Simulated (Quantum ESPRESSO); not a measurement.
# In3Bi (P1) in Quantum ESPRESSO: reference runs

How does In3Bi come out in PBE? The cell is run as given.

Everything below comes from runs of Quantum ESPRESSO 7.5. Logs are shortened: lines on timing, memory, paths and dates and some standing lists are left out, and cuts for length are marked.

## Step 1: Starting point

The typed cell holds 4 atoms: a = 4.851 Å, b = 4.851 Å, c = 4.851 Å, α = 90.00°, β = 90.00°, γ = 90.00°.

The cell comes from a database or a generator and needn't be the stable form of this composition.

## Step 2: Single point, PBE

The input, pw.in:

```
&CONTROL
  calculation = 'scf'
  prefix = 'pwscf'
  outdir = './tmp'
  pseudo_dir = './pseudo'
  tprnfor = .true.
  tstress = .true.
  disk_io = 'nowf'
/
&SYSTEM
  ibrav = 0
  nat = 4
  ntyp = 2
  ecutwfc = 55
  ecutrho = 440
  nbnd = 37
  occupations = 'smearing'
  smearing = 'fd'
  degauss = 0.00367493
/
&ELECTRONS
  conv_thr = 8d-10
  electron_maxstep = 120
  mixing_beta = 0.5
/
ATOMIC_SPECIES
In   114.8180 In.pbe-dn-rrkjus_psl.0.2.2.UPF
Bi   208.9804 Bi_pbe_v1.uspp.F.UPF
CELL_PARAMETERS angstrom
   4.8507611000    0.0000000000    0.0000000000
   0.0000000000    4.8507611000    0.0000000000
   0.0000000000    0.0000000000    4.8507611000
ATOMIC_POSITIONS crystal
In     0.0055007300    0.4715476700    0.4925067300
In     0.5022973100    0.8729398600    0.5469390900
In     0.5570537200    0.6202473000    0.0326674200
Bi     0.9351482500    0.0352651700    0.9278867600
K_POINTS automatic
6 6 6 0 0 0
```

Potentials or basis: SSSP 1.3 efficiency PBE.

Started as:

```bash
$ OMP_NUM_THREADS=1 pw.x -in pw.in > pw.out
```

pw.out:

```text
This program is part of the open-source Quantum ESPRESSO suite
     for quantum simulation of materials; please cite
         "P. Giannozzi et al., J. Phys.:Condens. Matter 21 395502 (2009);
         "P. Giannozzi et al., J. Phys.:Condens. Matter 29 465901 (2017);
         "P. Giannozzi et al., J. Chem. Phys. 152 154105 (2020);
     in publications or presentations arising from this work. More details at

     file In.pbe-dn-rrkjus_psl.0.2.2.UPF: wavefunction(s)  5S renormalized

     G-vector sticks info
     --------------------
     sticks:   dense  smooth     PW     G-vecs:    dense   smooth      PW
     Sum        2949    1481    429               120041    42499    6667

     Using Slab Decomposition

     bravais-lattice index     =            0
     lattice parameter (alat)  =       9.1666  a.u.
     unit-cell volume          =     770.2403 (a.u.)^3
     number of atoms/cell      =            4
     number of atomic types    =            2
     number of electrons       =        54.00
     number of Kohn-Sham states=           37
     kinetic-energy cutoff     =      55.0000  Ry
     charge density cutoff     =     440.0000  Ry
     scf convergence threshold =      8.0E-10
     mixing beta               =       0.5000
     number of iterations used =            8  plain     mixing
     Exchange-correlation= SLA  PW   PBE  PBE
                           (   1   4   3   4   0   0   0)

     celldm(1)=   9.166610  celldm(2)=   0.000000  celldm(3)=   0.000000
     celldm(4)=   0.000000  celldm(5)=   0.000000  celldm(6)=   0.000000

     crystal axes: (cart. coord. in units of alat)
               a(1) = (   1.000000   0.000000   0.000000 )
               a(2) = (   0.000000   1.000000   0.000000 )
               a(3) = (   0.000000   0.000000   1.000000 )

     reciprocal axes: (cart. coord. in units 2 pi/alat)
               b(1) = (  1.000000  0.000000  0.000000 )
               b(2) = (  0.000000  1.000000  0.000000 )
               b(3) = (  0.000000  0.000000  1.000000 )

     PseudoPot. # 1 for In read from file:
     In.pbe-dn-rrkjus_psl.0.2.2.UPF
     Pseudo is Ultrasoft + core correction, Zval = 13.0
     Generated using "atomic" code by A. Dal Corso  v.5.0.99 svn rev. 10869
     Using radial grid of 1241 points,  6 beta functions with:
                l(1) =   0
                l(2) =   0
                l(3) =   1
                l(4) =   1
                l(5) =   2
                l(6) =   2
     Q(r) pseudized with 0 coefficients

     PseudoPot. # 2 for Bi read from file:
     Bi_pbe_v1.uspp.F.UPF
     Pseudo is Ultrasoft + core correction, Zval = 15.0
     Generated by new atomic code, or converted to UPF format
     Using radial grid of  899 points,  6 beta functions with:
                l(1) =   0
                l(2) =   0
                l(3) =   1
                l(4) =   1
                l(5) =   2
                l(6) =   2
     Q(r) pseudized with  6 coefficients,  rinner =    1.000   1.000   1.000
                                                       1.000   1.000

     atomic species   valence    mass     pseudopotential
     In               13.00   114.81800     In( 1.00)
     Bi               15.00   208.98040     Bi( 1.00)

     No symmetry found

   Cartesian axes

     site n.     atom                  positions (alat units)
         1        In     tau(   1) = (   0.0055007   0.4715477   0.4925067  )
         2        In     tau(   2) = (   0.5022973   0.8729399   0.5469391  )
         3        In     tau(   3) = (   0.5570537   0.6202473   0.0326674  )
         4        Bi     tau(   4) = (   0.9351483   0.0352652   0.9278868  )

     number of k points=   112  Fermi-Dirac smearing, width (Ry)=  0.0037

     Number of k-points >= 100: set verbosity='high' to print them.

     Dense  grid:   120041 G-vectors     FFT dimensions: (  64,  64,  64)

     Smooth grid:    42499 G-vectors     FFT dimensions: (  45,  45,  45)

     Initial potential from superposition of free atoms

     starting charge      52.9888, renormalised to      54.0000

     negative rho (up, down):  4.221E-02 0.000E+00
     Starting wfcs are   36 randomized atomic wfcs +    1 random wfcs

     Self-consistent Calculation

     iteration #  1     ecut=    55.00 Ry     beta= 0.50
     Davidson diagonalization with overlap
     ethr =  1.00E-02,  avg # of iterations =  5.2

     Threshold (ethr) on eigenvalues was too large:
     Diagonalizing with lowered threshold

     Davidson diagonalization with overlap
     ethr =  7.85E-04,  avg # of iterations =  2.0

     negative rho (up, down):  4.300E-02 0.000E+00

     total energy              =    -619.60115927 Ry
     estimated scf accuracy    <       0.44416072 Ry

     iteration #  2     ecut=    55.00 Ry     beta= 0.50
     Davidson diagonalization with overlap
     ethr =  8.23E-04,  avg # of iterations =  2.0

     negative rho (up, down):  4.273E-02 0.000E+00

     total energy              =    -619.68929287 Ry
     estimated scf accuracy    <       0.04221173 Ry

     iteration #  3     ecut=    55.00 Ry     beta= 0.50
     Davidson diagonalization with overlap
     ethr =  7.82E-05,  avg # of iterations =  4.7

     negative rho (up, down):  4.318E-02 0.000E+00

     total energy              =    -619.70338717 Ry
     estimated scf accuracy    <       0.00483244 Ry

     iteration #  4     ecut=    55.00 Ry     beta= 0.50
     Davidson diagonalization with overlap
     ethr =  8.95E-06,  avg # of iterations =  7.2

     negative rho (up, down):  4.347E-02 0.000E+00

     total energy              =    -619.70495005 Ry
     estimated scf accuracy    <       0.00072489 Ry

     iteration #  5     ecut=    55.00 Ry     beta= 0.50
     Davidson diagonalization with overlap
     c_bands:  1 eigenvalues not converged
     ethr =  1.34E-06,  avg # of iterations =  4.8

     negative rho (up, down):  4.353E-02 0.000E+00

     total energy              =    -619.70513849 Ry
     estimated scf accuracy    <       0.00007569 Ry

     iteration #  6     ecut=    55.00 Ry     beta= 0.50
     Davidson diagonalization with overlap
     ethr =  1.40E-07,  avg # of iterations =  3.8

     negative rho (up, down):  4.352E-02 0.000E+00

     total energy              =    -619.70515727 Ry
     estimated scf accuracy    <       0.00000605 Ry

     iteration #  7     ecut=    55.00 Ry     beta= 0.50
     Davidson diagonalization with overlap
     ethr =  1.12E-08,  avg # of iterations =  5.0

     negative rho (up, down):  4.352E-02 0.000E+00

     total energy              =    -619.70516174 Ry
     estimated scf accuracy    <       0.00000245 Ry

     iteration #  8     ecut=    55.00 Ry     beta= 0.50
     Davidson diagonalization with overlap
     ethr =  4.54E-09,  avg # of iterations =  2.0

     negative rho (up, down):  4.352E-02 0.000E+00

     total energy              =    -619.70516197 Ry
     estimated scf accuracy    <       0.00000017 Ry

     iteration #  9     ecut=    55.00 Ry     beta= 0.50
     Davidson diagonalization with overlap
     ethr =  3.12E-10,  avg # of iterations =  4.3

     negative rho (up, down):  4.352E-02 0.000E+00

     total energy              =    -619.70516207 Ry
     estimated scf accuracy    <       0.00000003 Ry

     iteration # 10     ecut=    55.00 Ry     beta= 0.50
     Davidson diagonalization with overlap
     ethr =  5.62E-11,  avg # of iterations =  2.7

     negative rho (up, down):  4.352E-02 0.000E+00

     total energy              =    -619.70516207 Ry
     estimated scf accuracy    <          4.6E-09 Ry

     iteration # 11     ecut=    55.00 Ry     beta= 0.50
     Davidson diagonalization with overlap
     ethr =  8.59E-12,  avg # of iterations =  3.8

     negative rho (up, down):  4.352E-02 0.000E+00

     End of self-consistent calculation

     Number of k-points >= 100: set verbosity='high' to print the bands.

     the Fermi energy is     9.8722 ev

!    total energy              =    -619.70516207 Ry
     estimated scf accuracy    <          8.0E-11 Ry
     smearing contrib. (-TS)   =      -0.00090209 Ry
     internal energy E=F+TS    =    -619.70425998 Ry

     The total energy is F=E-TS. E is the sum of the following terms:
     one-electron contribution =    -207.26045397 Ry
     hartree contribution      =     147.73190311 Ry
     xc contribution           =    -207.66989540 Ry
     ewald contribution        =    -352.50581372 Ry

     convergence has been achieved in  11 iterations

     negative rho (up, down):  4.352E-02 0.000E+00

     Forces acting on atoms (cartesian axes, Ry/au):

     atom    1 type  1   force =     0.01325386   -0.00627458   -0.01580902
     atom    2 type  1   force =    -0.04083536    0.04563662   -0.04566738
     atom    3 type  1   force =    -0.04283676   -0.09592938    0.04346185
     atom    4 type  2   force =     0.07041825    0.05656733    0.01801455

     Total force =     0.166464     Total SCF correction =     0.000015

     Computing stress (Cartesian axis) and pressure

     negative rho (up, down):  4.352E-02 0.000E+00
          total   stress  (Ry/bohr**3)                   (kbar)     P=       79.58
   0.00039868   0.00023661   0.00003447           58.65       34.81        5.07
   0.00023661   0.00051320  -0.00017125           34.81       75.49      -25.19
   0.00003447  -0.00017125   0.00071112            5.07      -25.19      104.61

=------------------------------------------------------------------------------=
   JOB DONE.
=------------------------------------------------------------------------------=
```

Wall time 6.1 min (1 thread of Intel Xeon Platinum 8488C (Sapphire Rapids), shared host); peak memory 0.78 GiB.

Results:

* Free energy: -8431.5183 eV
* Pressure: 8.0 GPa
* Largest force: 2.923 eV/Å
* Band gap on the k mesh: none (metal or under the smearing width)

Forces on the atoms (eV/Å):
```
In   0.341 -0.161 -0.406
In  -1.050  1.173 -1.174
In  -1.101 -2.466  1.117
Bi   1.811  1.454  0.463
```

Caveat: spin-orbit coupling is left out, which moves the levels of the heavy elements; forces of over 1 eV/Å show positions far from the minimum, so gaps and moduli don't describe the material at rest.
